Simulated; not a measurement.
# Na2LiTlBr6: a frozen normal mode, part 2 of 3

Aim: for Na2LiTlBr6, trace the energy along mode 1.

DFT PBEsol, scalar-relativistic, plane waves, PAW. The steps go on from the part before.

## 9. x = -0.130 Å

The input, input.yaml:

```yaml
crystal:
  lattice:
    - [0.0, 5.3439146667, 5.3439146667]
    - [5.3439146667, 0.0, 5.3439146667]
    - [5.3439146667, 5.3439146667, 0.0]
  atoms:
    - { symbol: Na, position: [0.7378366321, 0.7621633679, 0.7378366321] }
    - { symbol: Na, position: [0.2378366321, 0.2621633679, 0.2378366321] }
    - { symbol: Li, position: [0.4984330371, 0.5015669629, 0.4984330371] }
    - { symbol: Tl, position: [-0.0002737426, 0.0002737426, -0.0002737426] }
    - { symbol: Br, position: [0.7478600197, 0.2521399803, 0.2559427111] }
    - { symbol: Br, position: [0.2559427111, 0.2521399803, 0.7478600197] }
    - { symbol: Br, position: [0.2559427111, 0.7440572889, 0.7478600197] }
    - { symbol: Br, position: [0.2541563679, 0.7458436321, 0.2541563679] }
    - { symbol: Br, position: [0.7460736765, 0.2539263235, 0.7460736765] }
    - { symbol: Br, position: [0.7478600197, 0.7440572889, 0.2559427111] }
basis:
  ecutwfc: 420
kpoints:
  mp_grid: { grid: [6, 6, 6] }
hamiltonian:
  xc: pbesol
scf:
  occupations: { method: gaussian, width: 0.05 }
output:
  forces: true
  stress: true
  eigenvalues: true
```

The run is started by

```
$ dft run input.yaml --threads 2 --pin off --max-ram 5120MiB --backend cpu --events-out ev --progress --plain --runs-dir out
```

Output, shortened:

```text
Warning: RAYON_NUM_THREADS=2 ignored (pool sized by the plan → 2); use --threads N
[...]
Pseudopotentials: kind: paw
Pseudopotential: Na, paw, valence charge 9, recommended cutoff 420 eV (normal), Na.paw
Pseudopotential: Li, paw, valence charge 3, recommended cutoff 420 eV (normal), Li.paw
Pseudopotential: Tl, paw, valence charge 13, recommended cutoff 420 eV (normal), Tl.paw
Pseudopotential: Br, paw, valence charge 7, recommended cutoff 420 eV (normal), Br.paw
[...]
  atom   5  Br     0.00056136     0.03908533     0.00000000
  atom   6  Br     0.00000000     0.03908533     0.00056136
  atom   7  Br    -0.00056136     0.03908533     0.00000000
  atom   8  Br    -0.00000000    -0.00153257     0.00000000
[...]
--- Stress (GPa, compression-positive) ---
       -0.015553      -0.000000       0.000000
       -0.000000      -0.004815       0.000000
        0.000000       0.000000      -0.015553
  P = ⅓ Tr σ = -0.0120 GPa (-0.120 kbar)
--- Band table (eV; the first three rows and the last of 30) ---
[...]
```

It took 21 s on 2 threads of Arm Neoverse V2, shared host; peak memory 0.72 GiB.

## 10. A further run, with the input changed

Edit input.yaml of step 9 so:

```diff
@@ -22,7 +22,9 @@
   xc: pbesol
+  hubbard: { sites: [{ species: Na, l: f, u_eff: 30.0 }] }
 scf:
   occupations: { method: gaussian, width: 0.05 }
+  max_iter: 50
 output:
   forces: true
+  eigenvalues: true
   stress: true
-  eigenvalues: true
```

The run is started by

```
$ dft run input.yaml --threads 2 --pin off --max-ram 5120MiB --backend cpu --events-out ev --progress --plain --runs-dir out
```

Output:

```text
Error: inconsistent input (hamiltonian.hubbard.sites[].l, hamiltonian.hubbard.sites[].shell): the file of Na doesn't list 4f, and it can't be added: PBE doesn't bind the shell 4f of the free atom, whose level lies at +0.97 eV. Type an atom or ion with it (hamiltonian.pseudopotentials.projection_atoms), take another file or name another shell
```

Wall time 0.17 s (2 threads of Arm Neoverse V2, shared host); peak memory 0.09 GiB.

## 11. Diagnosis

Nothing was computed: the input was turned down at the start. The line that matters: «inconsistent input (hamiltonian.hubbard.sites[].l, hamiltonian.hubbard.sites[].shell): the file of Na doesn't list 4f, and it can't be added: PBE doesn't bind the shell 4f of the free atom, whose level lies at +0.97 eV ...»

Look at the input: hamiltonian.hubbard.sites is [{species: Na, l: f, u_eff: 30.0}]. There is no such shell to put a U on.

Fix: delete hamiltonian.hubbard.sites.

## 12. Point x = 0.065 Å

The input, input.yaml:

```yaml
crystal:
  lattice:
    - [0.0, 5.3439146667, 5.3439146667]
    - [5.3439146667, 0.0, 5.3439146667]
    - [5.3439146667, 5.3439146667, 0.0]
  atoms:
    - { symbol: Na, position: [0.7560816839, 0.7439183161, 0.7560816839] }
    - { symbol: Na, position: [0.2560816839, 0.2439183161, 0.2560816839] }
    - { symbol: Li, position: [0.5007834814, 0.4992165186, 0.5007834814] }
    - { symbol: Tl, position: [0.0001368713, -0.0001368713, 0.0001368713] }
    - { symbol: Br, position: [0.7450079716, 0.2549920284, 0.253090663] }
    - { symbol: Br, position: [0.253090663, 0.2549920284, 0.7450079716] }
    - { symbol: Br, position: [0.253090663, 0.746909337, 0.7450079716] }
    - { symbol: Br, position: [0.2539838346, 0.7460161654, 0.2539838346] }
    - { symbol: Br, position: [0.7459011432, 0.2540988568, 0.7459011432] }
    - { symbol: Br, position: [0.7450079716, 0.746909337, 0.253090663] }
basis:
  ecutwfc: 420
kpoints:
  mp_grid: { grid: [6, 6, 6] }
hamiltonian:
  xc: pbesol
scf:
  occupations: { method: gaussian, width: 0.05 }
output:
  forces: true
  stress: true
  eigenvalues: true
```

The run is started by

```
$ dft run input.yaml --threads 2 --pin off --max-ram 5120MiB --backend cpu --events-out ev --progress --plain --runs-dir out
```

Output, shortened:

```text
[...]
SCF converged after 7 iterations
Free energy (F): -30878.969969 eV
[...]
E sigma→0 (E₀):  -30878.969969 eV
Fermi energy:    2.215055 eV
[...]
--- Forces (eV/Å), atoms counted from 1 ---
  atom   1  Na     0.00000000     0.03638755    -0.00000000
  atom   2  Na     0.00000000     0.03638755     0.00000000
  atom   3  Li     0.00000000     0.00144561     0.00000000
[...]
  atom   5  Br    -0.00067106    -0.01979105     0.00000000
  atom   6  Br     0.00000000    -0.01979105    -0.00067106
  atom   7  Br     0.00067106    -0.01979105     0.00000000
  atom   8  Br    -0.00000000    -0.00303025     0.00000000
[...]
--- Stress (GPa, compression-positive) ---
       -0.019943      -0.000000       0.000000
       -0.000000      -0.017231       0.000000
        0.000000       0.000000      -0.019943
  P = ⅓ Tr σ = -0.0190 GPa (-0.190 kbar)
--- Band table (eV; the first three rows and the last of 30) ---
[...]
```

Wall time 16 s (2 threads of Arm Neoverse V2, shared host); peak memory 0.71 GiB.

## 13. Point x = 0.228 Å

The input, input.yaml:

```yaml
crystal:
  lattice:
    - [0.0, 5.3439146667, 5.3439146667]
    - [5.3439146667, 0.0, 5.3439146667]
    - [5.3439146667, 5.3439146667, 0.0]
  atoms:
    - { symbol: Na, position: [0.7712858938, 0.7287141062, 0.7712858938] }
    - { symbol: Na, position: [0.2712858938, 0.2287141062, 0.2712858938] }
    - { symbol: Li, position: [0.502742185, 0.497257815, 0.502742185] }
    - { symbol: Tl, position: [0.0004790495, -0.0004790495, 0.0004790495] }
    - { symbol: Br, position: [0.7426312649, 0.2573687351, 0.2507139563] }
    - { symbol: Br, position: [0.2507139563, 0.2573687351, 0.7426312649] }
    - { symbol: Br, position: [0.2507139563, 0.7492860437, 0.7426312649] }
    - { symbol: Br, position: [0.2538400568, 0.7461599432, 0.2538400568] }
    - { symbol: Br, position: [0.7457573654, 0.2542426346, 0.7457573654] }
    - { symbol: Br, position: [0.7426312649, 0.7492860437, 0.2507139563] }
basis:
  ecutwfc: 420
kpoints:
  mp_grid: { grid: [6, 6, 6] }
hamiltonian:
  xc: pbesol
scf:
  occupations: { method: gaussian, width: 0.05 }
output:
  forces: true
  stress: true
  eigenvalues: true
```

The run is started by

```
$ dft run input.yaml --threads 2 --pin off --max-ram 5120MiB --backend cpu --events-out ev --progress --plain --runs-dir out
```

Output, shortened:

```text
Warning: RAYON_NUM_THREADS=2 ignored (pool sized by the plan → 2); use --threads N
[...]
Pseudopotentials: kind: paw
Pseudopotential: Na, paw, valence charge 9, recommended cutoff 420 eV (normal), Na.paw
Pseudopotential: Li, paw, valence charge 3, recommended cutoff 420 eV (normal), Li.paw
Pseudopotential: Tl, paw, valence charge 13, recommended cutoff 420 eV (normal), Tl.paw
Pseudopotential: Br, paw, valence charge 7, recommended cutoff 420 eV (normal), Br.paw
[...]
  atom   5  Br     0.00395457    -0.06602921     0.00000000
  atom   6  Br     0.00000000    -0.06602921     0.00395457
  atom   7  Br    -0.00395457    -0.06602921     0.00000000
  atom   8  Br    -0.00000000    -0.01415950     0.00000000
[...]
--- Stress (GPa, compression-positive) ---
       -0.002704      -0.000000       0.000000
       -0.000000       0.029267       0.000000
        0.000000       0.000000      -0.002704
  P = ⅓ Tr σ = 0.0080 GPa (0.080 kbar)
--- Band table (eV; the first three rows and the last of 30) ---
[...]
```

It took 17 s on 2 threads of Arm Neoverse V2, shared host; peak memory 0.71 GiB.

## 14. A further run, with the input changed

Edit input.yaml of step 13 so:

```diff
@@ -24,5 +24,9 @@
   occupations: { method: gaussian, width: 0.05 }
+  max_iter: 60
 output:
   forces: true
+  eigenvalues: true
   stress: true
-  eigenvalues: true
+magnetization:
+  spin_polarized: true
+  initial_magnetization: 40
```

The run is started by

```
$ dft run input.yaml --threads 2 --pin off --max-ram 5120MiB --backend cpu --events-out ev --progress --plain --runs-dir out
```

Output, shortened:

```text
Warning: RAYON_NUM_THREADS=2 ignored (pool sized by the plan → 2); use --threads N
[...]
Pseudopotentials: kind: paw
Pseudopotential: Na, paw, valence charge 9, recommended cutoff 420 eV (normal), Na.paw
Pseudopotential: Li, paw, valence charge 3, recommended cutoff 420 eV (normal), Li.paw
Pseudopotential: Tl, paw, valence charge 13, recommended cutoff 420 eV (normal), Tl.paw
Pseudopotential: Br, paw, valence charge 7, recommended cutoff 420 eV (normal), Br.paw
Functional definition: PBEsol
[...]
Crystal: 10 atoms, lattice volume = 305.217 Å³
[...]
WARN: the starting moments were not kept: the SCF closed with an absolute magnetisation of 1.2e-5 μB, where they sum to 40 μB in size (10 sites). That is at most 0.1 of that sum. Measured as dr2_m measures the in/out step, that magnetisation stands 3.4e-12 eV from none, at or under the [...]
  atom   2  Na     0.00000000     0.12102392     0.00000000
  atom   3  Li     0.00000000     0.00490585     0.00000000
  atom   4  Tl     0.00000000     0.02576236     0.00000000
  atom   5  Br     0.00396881    -0.06601999     0.00000000
  atom   6  Br     0.00000000    -0.06601999     0.00396881
  atom   7  Br    -0.00396881    -0.06601999     0.00000000
  atom   8  Br    -0.00000000    -0.01415241     0.00000000
[...]
--- Stress (GPa, compression-positive) ---
       -0.002668      -0.000000       0.000000
       -0.000000       0.029324       0.000000
        0.000000       0.000000      -0.002668
  P = ⅓ Tr σ = 0.0080 GPa (0.080 kbar)
--- Band table (eV; the first three rows and the last of 60) ---
[...]
```

Wall time 81 s (2 threads of Arm Neoverse V2, shared host); peak memory 1.2 GiB.

## 15. A look at that input

The run converged and reported no error, with warnings (seeded moment not kept). Its log warns: «the starting moments were not kept: the SCF closed with an absolute magnetisation of 1.2e-5 μB, where they sum to 40 μB in size (10 sites) ...»

The suspect setting: magnetization.spin_polarized is true; magnetization.initial_magnetization is 40. The risk: unrealistic starting moment. The run ends with a total moment of 0.00 μB. No harm here: the energy lies within 1 meV an atom of the sound run's.

To undo it: delete magnetization.spin_polarized and magnetization.initial_magnetization (the default then holds).

| run | ending | energy change | pressure (GPa) | gap (eV) | force (eV/Å) | cycles | time |
| --- | --- | --- | --- | --- | --- | --- | --- |
| step 13 | converged | 0 | 0.0 | 0.58 | 0.12 | 7 | 17 s |
| altered | converged | 0.0 meV/atom | 0.0 | 0.58 | 0.12 | 14 | 81 s |

With the changed spin polarisation the energy stays within 0.5 meV/atom: no moment survives, so both runs end on the same non-magnetic state.

## 16. x = 0.163 Å

The input, input.yaml:

```yaml
crystal:
  lattice:
    - [0.0, 5.3439146667, 5.3439146667]
    - [5.3439146667, 0.0, 5.3439146667]
    - [5.3439146667, 5.3439146667, 0.0]
  atoms:
    - { symbol: Na, position: [0.7652042098, 0.7347957902, 0.7652042098] }
    - { symbol: Na, position: [0.2652042098, 0.2347957902, 0.2652042098] }
    - { symbol: Li, position: [0.5019587036, 0.4980412964, 0.5019587036] }
    - { symbol: Tl, position: [0.0003421782, -0.0003421782, 0.0003421782] }
    - { symbol: Br, position: [0.7435819476, 0.2564180524, 0.251664639] }
    - { symbol: Br, position: [0.251664639, 0.2564180524, 0.7435819476] }
    - { symbol: Br, position: [0.251664639, 0.748335361, 0.7435819476] }
    - { symbol: Br, position: [0.2538975679, 0.7461024321, 0.2538975679] }
    - { symbol: Br, position: [0.7458148765, 0.2541851235, 0.7458148765] }
    - { symbol: Br, position: [0.7435819476, 0.748335361, 0.251664639] }
basis:
  ecutwfc: 420
kpoints:
  mp_grid: { grid: [6, 6, 6] }
hamiltonian:
  xc: pbesol
scf:
  occupations: { method: gaussian, width: 0.05 }
output:
  forces: true
  stress: true
  eigenvalues: true
  write_density: true
  write_potential: true
  elf: true
  volumetric_format: npy
```

The run is started by

```
$ dft run input.yaml --threads 2 --pin off --max-ram 5120MiB --backend cpu --events-out ev --progress --plain --runs-dir out
```

Output:

```text
[... 39 lines left out ...]
SCF 1 converged in 7 iterations: F = -30878.984396 eV  dr2 = 3.53e-8
SCF converged after 7 iterations
Free energy (F): -30878.984396 eV
Harris-Foulkes:  -30878.984396 eV  (|F-HF|=1.67e-8)
Internal energy: -30878.984396 eV  (E = F + TS)
E sigma→0 (E₀):  -30878.984396 eV
Fermi energy:    2.211632 eV
--- Per-component energies (eV) ---
  E_band       = -749.924799
  E_kinetic    = 1402.886835
  E_local      = -5720.990285  (includes V_loc(G=0)·N_el)
  E_nonlocal   = 942.441645
  E_hartree    = 1973.411483
  E_xc         = -1881.812584
  E_vxc        = -874.202923  (∫ρ·V_xc dr)
  E_paw        = -23769.913332  (= ΣΔE_a)
  E_vpaw       = -446.887564  (= ΣTr[D̂ρ^β])
  E_aug_tail   = -0.000005  (compensation charges beyond the density's cutoff)
  E_ewald      = -3825.709428
  E_core_change = 0.701275  (= ΣΔE_core)
  E_smearing   = -0.000000  (= −TS)
  E_closure    = 0.000000  (closes the sum)
  Σ components = -30878.984396   (vs F -30878.984396, Δ=0.00e0)
--- Forces (eV/Å), atoms counted from 1 ---
  atom   1  Na     0.00000000     0.08882510    -0.00000000
  atom   2  Na     0.00000000     0.08882510     0.00000000
  atom   3  Li     0.00000000     0.00356273     0.00000000
  atom   4  Tl     0.00000000     0.01839392     0.00000000
  atom   5  Br     0.00148969    -0.04839185     0.00000000
  atom   6  Br     0.00000000    -0.04839185     0.00148969
  atom   7  Br    -0.00148969    -0.04839185     0.00000000
  atom   8  Br    -0.00000000    -0.00865118     0.00000000
  atom   9  Br     0.00000000     0.00253686     0.00000000
  atom  10  Br     0.00000000    -0.04839185    -0.00148969
  max |Σ_I F_I| component: 7.49e-5 eV/Å
--- Stress (GPa, compression-positive) ---
       -0.012143      -0.000000       0.000000
       -0.000000       0.004509       0.000000
        0.000000       0.000000      -0.012143
  P = ⅓ Tr σ = -0.0066 GPa (-0.066 kbar)
--- Band table (eV; the first three rows and the last of 30) ---
  k-point 0: bands = ["-49.3081", "-49.3081", "-42.2150", "-21.3695", "-21.3693", "-21.3691", "-21.3691", "-21.3684", "-21.3684", "-11.9543", "-11.3903", "-11.3876", "-11.3779", "-11.3779", "-11.3594", "-8.4526", "-8.4519", "-8.4519", "-8.3198", "-8.3184", "-4.2730", "-1.2638", "-1.2638", "-1.2592", "-0.2939", "-0.2799", "-0.2799", "1.1304", "1.1322", "1.1322", "1.3558", "1.3575", "1.3575", "1.5476", "1.5518", "1.9064", "1.9164", "1.9164", "2.5003", "5.1022", "5.8690", "7.1382", "7.1382", "7.1432", "8.8487", "8.8792", "9.6030", "9.6075"]
  k-point 1: bands = ["-49.3081", "-49.3081", "-42.2150", "-21.3695", "-21.3693", "-21.3691", "-21.3691", "-21.3684", "-21.3684", "-11.9227", "-11.4369", "-11.4357", "-11.4118", "-11.3258", "-11.3179", "-8.4525", "-8.4519", "-8.4518", "-8.3291", "-8.3277", "-4.1987", "-1.3394", "-1.1353", "-1.1323", "-0.2609", "-0.2217", "-0.2145", "0.9910", "1.0390", "1.0404", "1.1773", "1.2488", "1.2532", "1.4588", "1.4614", "1.8214", "1.8288", "1.8533", "2.8381", "5.3472", "6.0402", "7.1294", "7.5030", "7.5062", "8.9461", "8.9751", "9.4864", "9.7372"]
  k-point 2: bands = ["-49.3081", "-49.3081", "-42.2150", "-21.3694", "-21.3694", "-21.3691", "-21.3691", "-21.3684", "-21.3684", "-11.8376", "-11.5209", "-11.4748", "-11.4668", "-11.2822", "-11.2749", "-8.4523", "-8.4517", "-8.4516", "-8.3475", "-8.3461", "-4.0359", "-1.5088", "-0.7874", "-0.7853", "-0.1635", "-0.0543", "-0.0469", "0.4516", "0.6917", "0.6931", "0.8702", "0.8743", "1.3060", "1.4575", "1.4619", "1.6930", "1.7107", "1.7152", "3.3017", "5.9552", "6.4650", "7.0963", "8.3392", "8.3401", "8.6485", "8.9059", "9.1873", "9.2060"]
  k-point 29: bands = ["-49.3081", "-49.3081", "-42.2150", "-21.3695", "-21.3693", "-21.3691", "-21.3691", "-21.3684", "-21.3684", "-11.7684", "-11.5648", "-11.3865", "-11.3865", "-11.3844", "-11.3827", "-8.4527", "-8.4511", "-8.4511", "-8.4053", "-8.3194", "-3.7895", "-0.9995", "-0.9995", "-0.6951", "-0.3862", "-0.1002", "0.1140", "0.5420", "0.5420", "0.7106", "0.7106", "0.9036", "0.9036", "0.9222", "1.2752", "1.2752", "1.5337", "1.8944", "4.1587", "6.9365", "7.2130", "7.3859", "7.9892", "7.9892", "8.7979", "8.8688", "9.0161", "9.0161"]
```

Wall time 22 s (2 threads of Arm Neoverse V2, shared host); peak memory 0.7 GiB.

The maps below are laid out on this run's own conventional cell (a, b, c = 7.557, 7.557, 10.688 Å).

Density in a lattice plane of the grid's cell (edges 7.56 and 10.69 Å, at 0.000 of the third edge), which holds Na and Li and Tl and Br.

Ten even steps from ' ' (0.01 e/Å³) to '@' (17.58 e/Å³):
```
::..                          ..
                                
                                
              ..++..            
              ::@@::            
                                
                                
                                
                                
++                              
                                
                                
                                
              ..++..            
              ::@@::            
                                
                                
                                
::..                          ..
++::                          ::
```
Columns run along the first of these edges and rows up along the second, over one cell in 16 and 20 even steps from the bottom left corner. Atoms in the plane (fractional): Na at (0.50, 0.77), Na at (0.50, 0.27), Li at (0.00, 0.50), Tl at (0.00, 0.00), Br at (0.00, 0.25), Br at (0.00, 0.75).

ELF in the same plane.

Values, 12 rows by 8 columns:
```
0.33 0.20 0.04 0.02 0.00 0.02 0.04 0.20
0.82 0.60 0.04 0.01 0.57 0.01 0.04 0.60
0.03 0.89 0.30 0.20 0.27 0.20 0.30 0.89
0.86 0.74 0.05 0.00 0.09 0.00 0.05 0.74
0.06 0.05 0.03 0.02 0.00 0.02 0.03 0.05
1.00 0.02 0.06 0.03 0.01 0.03 0.06 0.02
0.07 0.05 0.04 0.02 0.00 0.02 0.04 0.05
0.85 0.73 0.05 0.01 0.57 0.01 0.05 0.73
0.03 0.89 0.30 0.20 0.27 0.20 0.30 0.89
0.82 0.61 0.04 0.00 0.09 0.00 0.04 0.61
0.33 0.20 0.03 0.02 0.00 0.02 0.03 0.20
0.02 0.34 0.06 0.03 0.01 0.03 0.06 0.34
```
Columns run along the first of these edges and rows up along the second, over one cell in 8 and 12 even steps from the bottom left corner. Atoms in the plane (fractional): Na at (0.50, 0.77), Na at (0.50, 0.27), Li at (0.00, 0.50), Tl at (0.00, 0.00), Br at (0.00, 0.25), Br at (0.00, 0.75).

Both are smooth fields of the valence electrons: close to the nuclei they are not physical.

The highest ELF values outside the cores: 0.90 beside Br, off the lines to its neighbours, 0.8 Å from Br.

## 17. Changed: xc lda, ecutwfc left out

Edit input.yaml of step 16 so:

```diff
@@ -16,4 +16,2 @@
     - { symbol: Br, position: [0.7435819476, 0.748335361, 0.251664639] }
-basis:
-  ecutwfc: 420
 kpoints:
@@ -21,3 +19,3 @@
 hamiltonian:
-  xc: pbesol
+  xc: lda
 scf:
@@ -26,7 +24,3 @@
   forces: true
+  eigenvalues: true
   stress: true
-  eigenvalues: true
-  write_density: true
-  write_potential: true
-  elf: true
-  volumetric_format: npy
```

The run is started by

```
$ dft run input.yaml --threads 2 --pin off --max-ram 5120MiB --backend cpu --events-out ev --progress --plain --runs-dir out
```

Output, shortened:

```text
Warning: RAYON_NUM_THREADS=2 ignored (pool sized by the plan → 2); use --threads N
[...]
Pseudopotentials: kind: paw
Pseudopotential: Na, paw, valence charge 9, recommended cutoff 420 eV (normal), Na.paw
Pseudopotential: Li, paw, valence charge 3, recommended cutoff 420 eV (normal), Li.paw
Pseudopotential: Tl, paw, valence charge 13, recommended cutoff 420 eV (normal), Tl.paw
Pseudopotential: Br, paw, valence charge 7, recommended cutoff 420 eV (normal), Br.paw
[...]
  atom   5  Br    -0.03419507    -0.05666516     0.00000000
  atom   6  Br     0.00000000    -0.05666516    -0.03419507
  atom   7  Br     0.03419507    -0.05666516     0.00000000
  atom   8  Br    -0.00000000    -0.04348538     0.00000000
[...]
--- Stress (GPa, compression-positive) ---
       -1.215269      -0.000000       0.000000
       -0.000000      -1.198856       0.000000
        0.000000       0.000000      -1.215269
  P = ⅓ Tr σ = -1.2098 GPa (-12.098 kbar)
--- Band table (eV; the first three rows and the last of 30) ---
[...]
```

It took 17 s on 2 threads of Arm Neoverse V2, shared host; peak memory 0.67 GiB.

| run | ending | energy change | pressure (GPa) | gap (eV) | force (eV/Å) | cycles | time |
| --- | --- | --- | --- | --- | --- | --- | --- |
| step 16 | converged | - | 0.0 | 0.58 | 0.09 | 7 | 22 s |
| variant | converged | not comparable | -1.2 | 0.48 | 0.10 | 7 | 17 s |

After a change of functional the difference of the totals has no physical meaning; the pressure goes from 0.0 to -1.2 GPa and the gap on the mesh goes from 0.58 to 0.48 eV. At this fixed cell a lower pressure means that this functional prefers a smaller volume than the reference.

(Part 2 of 3 ends here.)
